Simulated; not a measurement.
# Ba2N: other elements on the same sites

The structure type of Ba2N is kept and its elements are changed: Ba → Cd. Wanted are volume, gap and formation energy of each.

Computed with an electronic-structure code (DFT PBEsol, scalar-relativistic, plane waves, PAW, unless a step's input says otherwise).

2 further runs of the same task are left out: 2 set aside as unsound or not needed.

## Step 1: The starting structure

The structure is trigonal, space group R-3m (No. 166). The conventional cell has a = 3.924 Å, b = 3.924 Å, c = 22.437 Å, α = 90.00°, β = 90.00°, γ = 120.00°. Ba (site symmetry 3m) has 3 N at 2.70 Å as nearest neighbours. Around N (site symmetry -3m) lie 6 Ba at 2.70 Å.

Structure file:

```xyz
3
Lattice="1.9621 1.1328 7.4790 -1.9621 1.1328 7.4790 0.0000 -2.2656 7.4790" Properties=species:S:1:pos:R:3 pbc="T T T"
Ba    0.0000    0.0000    6.0013
Ba    0.0000    0.0000   16.4357
N     0.0000    0.0000    0.0000
```

This cell was relaxed beforehand with the same method: volume 33.25 Å³/atom, gap on the mesh none (metal).

## Step 2: Ba → Cd: the starting cell

The start of Cd2N: fractional positions of relaxed Ba2N, cell scaled by 0.797, a guess from tabulated radii.

## Step 3: A first look at the start (Cd2N)

input.yaml reads:

```yaml
crystal:
  lattice:
    - [1.5644696882, 0.9032469956, 5.9634585704]
    - [-1.5644696882, 0.9032469956, 5.9634585704]
    - [0.0, -1.8064939912, 5.9634585704]
  atoms:
    - { symbol: Cd, position: [0.26747435, 0.26747435, 0.26747435] }
    - { symbol: Cd, position: [0.73252565, 0.73252565, 0.73252565] }
    - { symbol: "N", position: [0.0, 0.0, 0.0] }
basis:
  ecutwfc: 420
kpoints:
  mp_grid: { grid: [6, 6, 6] }
hamiltonian:
  xc: pbesol
scf:
  occupations: { method: gaussian, width: 0.1 }
output:
  forces: true
  stress: true
  eigenvalues: true
```

On the command line:

```sh
$ dft run input.yaml --threads 1 --pin off --max-ram 1331MiB --backend cpu --events-out ev --progress --plain --runs-dir out
```

What it wrote, cut to the lines that bear on the results:

```text
[...]
SCF converged after 7 iterations
Free energy (F): -16743.780812 eV
[...]
E sigma→0 (E₀):  -16743.779420 eV
Entropy (-TS):   -0.002783 eV (-0.928 meV/atom)
Fermi energy:    13.607366 eV
[...]
--- Forces (eV/Å), atoms counted from 1 ---
  atom   1  Cd     0.00000000    -0.00000000    -2.78869699
  atom   2  Cd     0.00000000     0.00000000     2.78869699
  atom   3  N      0.00000000     0.00000000    -0.00000000
[...]
--- Stress (GPa, compression-positive) ---
       24.693042       0.000000      -0.000000
        0.000000      24.693042      -0.000000
        0.000000      -0.000000      16.109142
  P = ⅓ Tr σ = 21.8317 GPa (218.317 kbar)
--- Band table (eV; the first three rows and the last of 32) ---
  k-point 0: bands = ["-88.9761", "-88.9727", "-50.1213", "-50.0835", "-50.0718", "-50.0718", "-50.0649", "-50.0649", "-2.5478", "3.4004", "3.9381", "3.9381", "4.5778", "4.5805", "4.5805", "4.9693", "4.9693", "5.3429", "5.3429", "8.4215", "8.8735", "13.3392", "13.3392", "15.3134", [...]
[...]
```

Wall time 1.5 s (1 thread of an x86-64 CPU, shared host); peak memory 0.46 GiB.

The probe gives pressure 21.8 GPa, largest force 2.79 eV/Å, gap on this mesh none (metal). Stress or forces are large, so a loose relaxation on a coarse mesh comes first.

## Step 4: Coarse relaxation (Cd2N)

Changes to input.yaml since step 3:

```diff
@@ -12,3 +12,3 @@
 kpoints:
-  mp_grid: { grid: [6, 6, 6] }
+  mp_grid: { grid: [9, 9, 9] }
 hamiltonian:
@@ -21 +21,6 @@
   eigenvalues: true
+relax:
+  adjacent_minimum: "off"
+  f_tol: 0.05
+  max_steps: 60
+  cell: { stress_tol: 0.5 }
```

On the command line:

```sh
$ dft run input.yaml --threads 1 --pin off --max-ram 1331MiB --backend cpu --events-out ev --progress --plain --runs-dir out
```

What it wrote:

```text
Warning: RAYON_NUM_THREADS=1 ignored (pool sized by the plan → 1); use --threads N
basis.fft_grid_basis auto: the FFT boxes are laid along the combinations [[1, 0, -1], [0, 1, -1], [0, 0, 1]] of the cell's own vectors, 3.129, 3.129 and 6.231 Å long. The dense box has 24×24×45 points. Along the cell's own vectors, as sized, it would have 45×45×45, 3.52 times as many. Of the 12 symmetry operations that the crystal satisfies within crystal.symmetry.tolerance (time reversal apart; of a slab, those that keep its plane) the dense box along the cell's own vectors carries 12, and the one as laid loses 8 of those. basis.fft_grid_basis: typed keeps the cell's own vectors: state it where this run's energies or levels are differenced outside the engine with another run's, or held beside a run that keeps those vectors.
Engine: dft, x86_64-unknown-linux-gnu
Pseudopotentials: kind: paw
Pseudopotential: Cd, paw, valence charge 20, recommended cutoff 420 eV (normal), Cd.paw
Pseudopotential: N, paw, valence charge 5, recommended cutoff 420 eV (normal), N.paw
Functional definition: PBEsol
  exchange = pbesol_x
  correlation = pbesol_c
Crystal: 3 atoms, lattice volume = 50.562 Å³
Basis set: ecut = 420 eV, 997 PW (Γ), FFT grids on a1−a3, a2−a3, a3, exchange–correlation on 48×48×90 points (8 copies of the dense FFT grid, shifted against one another)
Bands: 27, of which v1, the nominal top of the filled ones, is band 23 counted from 1 (22 counted from 0)
Symmetry: 12 space group operations
Space group: R-3m (ITA 166), of the structure as read, at distance tolerance 3.7e-5 Å
k-points: 85 of 729
Non-local potential: Cd, projectors of the file, l = 0: 3, l = 1: 2, l = 2: 2, l = 3: 1
Non-local potential: N, projectors of the file, l = 0: 2, l = 1: 2, l = 2: 1
PAW form: soft (Blöchl's): semilocal exchange-correlation on the pseudo side does not see the compensation charge
PAW frozen core: Cd, regenerated for the run's functional, and the local potential with it (the file was generated under x = pbe(κ = 0.804, μ = 0.2195149727645171), c = pbe(β = 0.06672455060314922))
PAW frozen core: N, regenerated for the run's functional, and the local potential with it (the file was generated under x = pbe(κ = 0.804, μ = 0.2195149727645171), c = pbe(β = 0.06672455060314922))
PAW one-centre angular grid: Cd, 590 points (default); XC on 64 Gauss nodes
PAW one-centre angular grid: N, 110 points (default); XC on 64 Gauss nodes
Initial density: superposition of atomic densities (neutral atoms: chi_scale 0, normalization atom), corrected by the library's trained network
Initial wavefunctions: pseudopotential atomic-orbital guess
Functional: x = pbesol(κ = 0.804, μ = 0.12345679012345678), c = pbesol(β = 0.046)
SCF iter   1: F=—  HF=-16743.778441 eV  |F-HF|=—  |Δ(HF+E_count)|=         —  Δρ=9.41e-3  dr2=5.04e-2  ethr=1.77e-3  ⟨swp⟩=5.4  Hψ=8413  notcnv=0
preconditioner: auto → LDOS  [insulator: Δε(μ)=0.118 eV  Ē_g=12.754 eV  σ=0.100 eV  W_gap=0.59  n_scr=16 (ndim 8)  ℏωp=28.1 eV  f_vac=0.070  D(μ)=0.57/eV (n_scr^D=2)  ε∞_Penn≈5.9  β→1.0]
SCF iter   2: F=—  HF=-16743.773477 eV  |F-HF|=—  |Δ(HF+E_count)|=   4.96e-3  Δρ=6.47e-3  dr2=4.04e-2  ethr=1.12e-4  ⟨swp⟩=2.1  Hψ=4574  notcnv=0  defer=23
SCF iter   3: F=—  HF=-16743.763593 eV  |F-HF|=—  |Δ(HF+E_count)|=   9.88e-3  Δρ=9.41e-4  dr2=1.46e-3  ethr=8.97e-5  ⟨swp⟩=2.0  Hψ=3840  notcnv=0  defer=23
SCF iter   4: F=—  HF=-16743.763270 eV  |F-HF|=—  |Δ(HF+E_count)|=   3.23e-4  Δρ=3.94e-4  dr2=8.52e-5  ethr=3.24e-6  ⟨swp⟩=2.1  Hψ=3183  notcnv=0  defer=23
SCF iter   5: F=—  HF=-16743.763260 eV  |F-HF|=—  |Δ(HF+E_count)|=   9.72e-6  Δρ=1.49e-4  dr2=1.84e-5  ethr=1.89e-7  ⟨swp⟩=2.1  Hψ=3563  notcnv=0  defer=20
SCF iter   6: F=—  HF=-16743.763256 eV  |F-HF|=—  |Δ(HF+E_count)|=   3.70e-6  Δρ=3.08e-5  dr2=3.05e-7  ethr=4.08e-8  ⟨swp⟩=2.0  Hψ=3405  notcnv=0  defer=20
SCF iter   7: F=-16743.763257 eV  HF=-16743.763257 eV  |F-HF|=6.49e-8  |Δ(HF+E_count)|=   2.25e-7  Δρ=1.27e-5  dr2=8.31e-8  ethr=2.22e-10  ⟨swp⟩=6.3  Hψ=9300  notcnv=0
SCF 1 converged in 7 iterations: F = -16743.763257 eV  dr2 = 8.31e-8
relax step   1: F+E_penalty+E_count = -16743.76325666 eV  Δ(F+E_penalty+E_count) = +0.000e0 eV  max|allowed force component| = 2.900e0 eV/Å  Δτ_max = 0.0000 Å  P = +21.746 GPa  Ω = 50.562 Å³  (7 SCF iters, dr2 threshold 1.00e-7 eV, accepted)
Crystal: 3 atoms, lattice volume = 52.501 Å³
Basis set: ecut = 420 eV, 1051 PW (Γ), FFT grids on a1−a3, a2−a3, a3, exchange–correlation on 48×48×90 points (8 copies of the dense FFT grid, shifted against one another)
Initial density: handed on by an earlier stage of this run
Initial wavefunctions: those handed on with the density
iter 1 solved again at ethr=1.08e-3 eV; its pass at ethr=3.10e-3 eV (dr2=4.85e-1 eV) is discarded
SCF iter   1: F=—  HF=-16744.665236 eV  |F-HF|=—  |Δ(HF+E_count)|=         —  Δρ=2.78e-2  dr2=4.88e-1  ethr=1.08e-3  ⟨swp⟩=1.0  Hψ=12852  notcnv=0
preconditioner: auto → Kerker (q_TF=auto, 2.659 Å⁻¹)  [metal: Δε(μ)=0.013 eV  Ē_g=12.128 eV  σ=0.100 eV  W_gap=0.07  n_scr=16 (ndim 8)  ℏωp=27.6 eV  f_vac=0.005  D(μ)=1.47/eV (n_scr^D=4)]
SCF iter   2: F=—  HF=-16744.609500 eV  |F-HF|=—  |Δ(HF+E_count)|=   5.57e-2  Δρ=1.39e-2  dr2=1.20e-1  ethr=1.08e-3  ⟨swp⟩=2.0  Hψ=2606  notcnv=0
SCF iter   3: F=—  HF=-16744.594469 eV  |F-HF|=—  |Δ(HF+E_count)|=   1.50e-2  Δρ=1.95e-3  dr2=1.44e-3  ethr=2.67e-4  ⟨swp⟩=2.0  Hψ=3240  notcnv=0  defer=1
SCF iter   4: F=—  HF=-16744.594529 eV  |F-HF|=—  |Δ(HF+E_count)|=   6.01e-5  Δρ=7.95e-4  dr2=3.12e-4  ethr=3.19e-6  ⟨swp⟩=2.0  Hψ=3747  notcnv=0  defer=1
SCF iter   5: F=—  HF=-16744.594472 eV  |F-HF|=—  |Δ(HF+E_count)|=   5.75e-5  Δρ=1.71e-4  dr2=3.67e-5  ethr=6.94e-7  ⟨swp⟩=2.0  Hψ=3521  notcnv=0  defer=1
SCF iter   6: F=—  HF=-16744.594465 eV  |F-HF|=—  |Δ(HF+E_count)|=   6.41e-6  Δρ=8.10e-5  dr2=7.38e-6  ethr=8.15e-8  ⟨swp⟩=1.0  Hψ=2280  notcnv=0  defer=1
SCF iter   7: F=—  HF=-16744.594464 eV  |F-HF|=—  |Δ(HF+E_count)|=   8.45e-7  Δρ=1.87e-5  dr2=3.51e-7  ethr=1.64e-8  ⟨swp⟩=1.4  Hψ=2313  notcnv=0  defer=1
SCF iter   8: F=-16744.594464 eV  HF=-16744.594464 eV  |F-HF|=2.94e-8  |Δ(HF+E_count)|=   2.52e-8  Δρ=8.29e-6  dr2=4.50e-8  ethr=6.67e-10  ⟨swp⟩=4.6  Hψ=7404  notcnv=0
SCF 2 converged in 8 iterations: F = -16744.594464 eV  dr2 = 4.50e-8
relax step   2: F+E_penalty+E_count = -16744.59446425 eV  Δ(F+E_penalty+E_count) = -8.312e-1 eV  max|allowed force component| = 5.617e-1 eV/Å  Δτ_max = 0.1726 Å  P = +1.396 GPa  Ω = 52.501 Å³  energy of the carried Pulay correction = -2.667e-3 eV  (8 SCF iters, dr2 threshold 3.00e-7 eV, accepted)
Crystal: 3 atoms, lattice volume = 50.524 Å³
Basis set: ecut = 420 eV, 1007 PW (Γ), FFT grids on a1−a3, a2−a3, a3, exchange–correlation on 48×48×90 points (8 copies of the dense FFT grid, shifted against one another)
iter 1 solved again at ethr=2.15e-5 eV; its pass at ethr=3.10e-3 eV (dr2=9.66e-3 eV) is discarded
SCF iter   1: F=—  HF=-16744.744647 eV  |F-HF|=—  |Δ(HF+E_count)|=         —  Δρ=6.38e-3  dr2=1.09e-2  ethr=2.15e-5  ⟨swp⟩=2.7  Hψ=13311  notcnv=0
preconditioner: auto → Kerker (q_TF=auto, 2.676 Å⁻¹)  [metal: Δε(μ)=0.015 eV  Ē_g=12.179 eV  σ=0.100 eV  W_gap=0.08  n_scr=16 (ndim 8)  ℏωp=28.1 eV  f_vac=0.000  D(μ)=1.69/eV (n_scr^D=16)]
SCF iter   2: F=—  HF=-16744.743111 eV  |F-HF|=—  |Δ(HF+E_count)|=   1.54e-3  Δρ=3.40e-3  dr2=2.90e-3  ethr=2.15e-5  ⟨swp⟩=1.0  Hψ=2295  notcnv=0
SCF iter   3: F=—  HF=-16744.742705 eV  |F-HF|=—  |Δ(HF+E_count)|=   4.06e-4  Δρ=4.23e-4  dr2=5.62e-5  ethr=6.45e-6  ⟨swp⟩=2.4  Hψ=3501  notcnv=0
SCF iter   4: F=—  HF=-16744.742688 eV  |F-HF|=—  |Δ(HF+E_count)|=   1.72e-5  Δρ=1.49e-4  dr2=1.28e-5  ethr=1.25e-7  ⟨swp⟩=2.0  Hψ=3145  notcnv=0
SCF iter   5: F=—  HF=-16744.742688 eV  |F-HF|=—  |Δ(HF+E_count)|=   1.42e-7  Δρ=3.94e-5  dr2=1.12e-6  ethr=2.85e-8  ⟨swp⟩=2.0  Hψ=3588  notcnv=0
SCF iter   6: F=-16744.742688 eV  HF=-16744.742688 eV  |F-HF|=1.31e-8  |Δ(HF+E_count)|=   4.97e-8  Δρ=1.08e-5  dr2=9.31e-8  ethr=6.67e-10  ⟨swp⟩=5.0  Hψ=9400  notcnv=0
SCF 3 converged in 6 iterations: F = -16744.742688 eV  dr2 = 9.31e-8
relax step   3: F+E_penalty+E_count = -16744.74268770 eV  Δ(F+E_penalty+E_count) = -1.482e-1 eV  max|allowed force component| = 3.684e-1 eV/Å  Δτ_max = 0.0820 Å  P = +0.299 GPa  Ω = 50.524 Å³  energy of the carried Pulay correction = +5.350e-5 eV  (6 SCF iters, dr2 threshold 3.00e-7 eV, accepted)
[... 11 lines left out ...]
relax step   4: F+E_penalty+E_count = -16744.84768995 eV  Δ(F+E_penalty+E_count) = -1.050e-1 eV  max|allowed force component| = 2.064e-1 eV/Å  Δτ_max = 0.0522 Å  P = -0.225 GPa  Ω = 49.481 Å³  energy of the carried Pulay correction = +1.532e-3 eV  (6 SCF iters, dr2 threshold 3.00e-7 eV, accepted)
[... 11 lines left out ...]
relax step   5: F+E_penalty+E_count = -16744.88438893 eV  Δ(F+E_penalty+E_count) = -3.670e-2 eV  max|allowed force component| = 1.380e-1 eV/Å  Δτ_max = 0.0290 Å  P = -0.568 GPa  Ω = 49.016 Å³  energy of the carried Pulay correction = +2.201e-3 eV  (7 SCF iters, dr2 threshold 3.00e-7 eV, accepted)
[... 12 lines left out ...]
relax step   6: F+E_penalty+E_count = -16744.88165412 eV  Δ(F+E_penalty+E_count) = +2.735e-3 eV  max|allowed force component| = 1.620e-1 eV/Å  Δτ_max = 0.0555 Å  P = +1.583 GPa  Ω = 47.244 Å³  energy of the carried Pulay correction = +4.808e-3 eV  (7 SCF iters, dr2 threshold 3.00e-7 eV, rejected (line search))
[... 13 lines left out ...]
relax step   7: F+E_penalty+E_count = -16744.88920864 eV  Δ(F+E_penalty+E_count) = -4.820e-3 eV  max|allowed force component| = 1.947e-2 eV/Å  Δτ_max = 0.0212 Å  P = +0.020 GPa  Ω = 48.406 Å³  energy of the carried Pulay correction = +3.088e-3 eV  (8 SCF iters, accepted)
[... 11 lines left out ...]
relax step   8: F+E_penalty+E_count = -16744.90715236 eV  Δ(F+E_penalty+E_count) = -1.794e-2 eV  max|allowed force component| = 2.143e-2 eV/Å  Δτ_max = 0.0000 Å  P = +0.457 GPa  Ω = 48.406 Å³  stress off target by 7.61e-1 GPa  SCF on the basis re-selected at this cell (its energy is not comparable with the rows above)  (6 SCF iters)
[... 10 lines left out ...]
relax step   9: F+E_penalty+E_count = -16744.90898715 eV  Δ(F+E_penalty+E_count) = -1.835e-3 eV  max|allowed force component| = 3.991e-3 eV/Å  Δτ_max = 0.0044 Å  P = +0.118 GPa  Ω = 48.531 Å³  energy of the carried Pulay correction = -2.465e-4 eV  (5 SCF iters, dr2 threshold 3.00e-7 eV, accepted)
iter 1 solved again at ethr=3.57e-8 eV; its pass at ethr=3.10e-3 eV (dr2=1.61e-5 eV) is discarded
SCF iter   1: F=—  HF=-16744.909283 eV  |F-HF|=—  |Δ(HF+E_count)|=         —  Δρ=5.07e-5  dr2=2.00e-7  ethr=3.57e-8  ⟨swp⟩=3.0  Hψ=13697  notcnv=0
preconditioner: auto → Kerker (q_TF=auto, 2.694 Å⁻¹)  [metal: Δε(μ)=0.089 eV  Ē_g=12.266 eV  σ=0.100 eV  W_gap=0.46  n_scr=16 (ndim 8)  ℏωp=28.7 eV  f_vac=0.000  D(μ)=1.13/eV (n_scr^D=2)]
SCF iter   2: F=—  HF=-16744.909280 eV  |F-HF|=—  |Δ(HF+E_count)|=   2.34e-6  Δρ=2.70e-5  dr2=6.39e-8  ethr=4.44e-10  ⟨swp⟩=2.1  Hψ=3503  notcnv=0
SCF iter   3: F=—  HF=-16744.909280 eV  |F-HF|=—  |Δ(HF+E_count)|=   1.25e-7  Δρ=3.56e-6  dr2=6.22e-9  ethr=1.42e-10  ⟨swp⟩=2.0  Hψ=3533  notcnv=0
SCF iter   4: F=-16744.909280 eV  HF=-16744.909280 eV  |F-HF|=8.40e-10  |Δ(HF+E_count)|=  1.02e-10  Δρ=1.52e-6  dr2=1.75e-9  ethr=6.67e-12  ⟨swp⟩=4.8  Hψ=7505  notcnv=0
SCF 10 converged in 4 iterations: F = -16744.909280 eV  dr2 = 1.75e-9
relax step  10: F+E_penalty+E_count = -16744.90928037 eV  Δ(F+E_penalty+E_count) = -2.932e-4 eV  max|allowed force component| = 3.775e-3 eV/Å  Δτ_max = 0.0000 Å  P = +0.126 GPa  Ω = 48.531 Å³  stress off target by 1.60e-1 GPa  SCF on the basis re-selected at this cell (its energy is not comparable with the rows above)  (4 SCF iters)
basis re-selected at this cell: Δ(F+E_penalty+E_count) = -2.932e-4 eV, ΔP = +0.008 GPa vs the last step (what re-selecting the basis moved, of the pressure what is left beyond the Pulay correction that the steps carried, after the strain that the cell walked since its last selection, with what the two solves' SCF thresholds leave and, on support functions, any second-order correction that the steps lacked; it is no measure of the basis error at this ecutwfc). This SCF's stress stands 1.60e-1 GPa from its target on what of the cell is left free (relax.cell.stress_tol is 5.00e-1 GPa) and its largest allowed force component is 3.78e-3 eV/Å (relax.f_tol is 5.00e-2 eV/Å): within both
SCF converged after 4 iterations
Free energy (F): -16744.909280 eV
Harris-Foulkes:  -16744.909280 eV  (|F-HF|=8.40e-10)
Internal energy: -16744.903637 eV  (E = F + TS)
E sigma→0 (E₀):  -16744.906459 eV
Entropy (-TS):   -0.005643 eV (-1.881 meV/atom)
Fermi energy:    13.728459 eV
--- Per-component energies (eV) ---
  E_band       = -760.909266
  E_kinetic    = 1136.352379
  E_local      = -6026.518314  (includes V_loc(G=0)·N_el)
  E_nonlocal   = 119.641474
  E_hartree    = 2811.947447
  E_xc         = -409.787851
  E_vxc        = -517.260649  (∫ρ·V_xc dr)
  E_paw        = -8149.114047  (= ΣΔE_a)
  E_vpaw       = -1097.019130  (= ΣTr[D̂ρ^β])
  E_aug_tail   = 0.000112  (compensation charges beyond the density's cutoff)
  E_ewald      = -6228.136856
  E_core_change = 0.712018  (= ΣΔE_core)
  E_smearing   = -0.005643  (= −TS)
  E_closure    = -0.000000  (closes the sum)
  Σ components = -16744.909280   (vs F -16744.909280, Δ=0.00e0)
--- Forces (eV/Å), atoms counted from 1 ---
  atom   1  Cd     0.00000000    -0.00000000     0.00377524
  atom   2  Cd     0.00000000     0.00000000    -0.00377524
  atom   3  N      0.00000000     0.00000000     0.00000000
  max |Σ_I F_I| component: 2.31e-18 eV/Å
--- Stress (GPa, compression-positive) ---
        0.159616      -0.000000       0.000000
       -0.000000       0.159616       0.000000
        0.000000       0.000000       0.059661
  P = ⅓ Tr σ = 0.1263 GPa (1.263 kbar)
--- Band table (eV; the first three rows and the last of 85) ---
  k-point 0: bands = ["-88.4038", "-88.4002", "-49.5474", "-49.5085", "-49.4878", "-49.4878", "-49.4773", "-49.4773", "-0.5577", "4.5976", "4.8952", "4.8952", "5.0544", "5.0544", "5.5871", "5.7422", "5.7422", "6.1377", "6.1377", "8.7346", "10.7835", "13.4800", "13.4800", "16.7971", "19.4165", "22.7070", "22.7070"]
  k-point 1: bands = ["-88.4037", "-88.4002", "-49.5461", "-49.5096", "-49.4882", "-49.4877", "-49.4785", "-49.4778", "-0.4832", "4.6711", "4.8898", "4.9352", "5.0610", "5.1003", "5.5925", "5.6905", "5.7575", "6.0394", "6.1063", "8.9873", "10.9092", "12.9204", "13.3905", "17.4523", "19.2909", "21.5200", "22.5520"]
  k-point 2: bands = ["-88.4033", "-88.4004", "-49.5426", "-49.5129", "-49.4895", "-49.4876", "-49.4816", "-49.4792", "-0.2983", "4.8074", "4.9624", "5.0308", "5.1099", "5.2283", "5.5183", "5.6484", "5.8001", "5.8690", "6.0240", "9.4538", "11.0604", "12.2520", "13.1669", "18.1021", "18.7410", "20.3594", "21.9749"]
  k-point 84: bands = ["-88.4025", "-88.4014", "-49.5321", "-49.5243", "-49.4855", "-49.4850", "-49.4805", "-49.4805", "-0.3585", "5.1186", "5.1430", "5.1519", "5.1928", "5.3632", "5.4405", "5.4880", "5.5013", "5.7526", "5.7587", "7.1855", "12.3949", "13.3419", "14.1242", "15.1348", "22.0766", "23.4288", "23.5980"]
--- Relaxed structure (8 steps of the walk, 7 accepted, 2 SCFs on fresh bases) ---
  F+E_penalty+E_count = -16744.90928037 eV   max|allowed force component| = 3.775e-3 eV/Å   (the final SCF, on the basis selected at the relaxed cell)
  cell:  # Å, volume = 48.5309 Å³
    - [1.7214057683413517, 0.993854083736453, 4.727819419672915]
    - [-1.7214057683413517, 0.993854083736453, 4.727819419672915]
    - [-1.1418982195128453e-33, -1.9877081674729076, 4.727819419672915]
  atoms:
    - { symbol: Cd, position: [0.2472705755651672, 0.2472705755651672, 0.24727057556516727] }
    - { symbol: Cd, position: [0.7527294244348328, 0.7527294244348328, 0.7527294244348329] }
    - { symbol: N, position: [9.04997899642444e-19, 9.04997899642444e-19, 9.049978996424432e-19] }
```

Wall time 34 s (1 thread of an x86-64 CPU, shared host); peak memory 0.53 GiB.

Relaxation path:

| step | energy from step 1 (eV/cell) | largest force component (eV/Å) | pressure (GPa) | volume (Å³) |
| --- | --- | --- | --- | --- |
| 1 | 0.0000 | 2.8998 | 21.75 | 50.56 |
| 2 | -0.8312 | 0.5617 | 1.40 | 52.50 |
| 3 | -0.9794 | 0.3684 | 0.30 | 50.52 |
| 4 | -1.0844 | 0.2064 | -0.23 | 49.48 |
| 5 | -1.1211 | 0.1380 | -0.57 | 49.02 |
| 6 | -1.1184 | 0.1620 | 1.58 | 47.24 |
| 7 | -1.1260 | 0.0195 | 0.02 | 48.41 |
| 8 | -1.1439 | 0.0214 | 0.46 | 48.41 |
| 9 | -1.1457 | 0.0040 | 0.12 | 48.53 |
| 10 | -1.1460 | 0.0038 | 0.13 | 48.53 |

Step 1 is the start. Steps 8, 10 each repeat the geometry before them on a plane-wave basis chosen anew, so the energy can jump there without any move. Step 6 was tried and not accepted.

Lengths and angles in the start's conventional setting:

|  | before | after | change |
| --- | --- | --- | --- |
| a (Å) | 3.129 | 3.443 | +10.0 % |
| b (Å) | 3.129 | 3.443 | +10.0 % |
| c (Å) | 17.890 | 14.183 | -20.7 % |
| volume (Å³/atom) | 16.85 | 16.18 | -4.0 % |
| shortest distance (Å) | 2.157 | 2.333 | +8.2 % |
| space group (0.01 Å) | R-3m | R-3m | same |

The run keeps the 12 symmetry operations of the start, so it could not have lowered the symmetry.

(Part 1 of 2 ends here.)
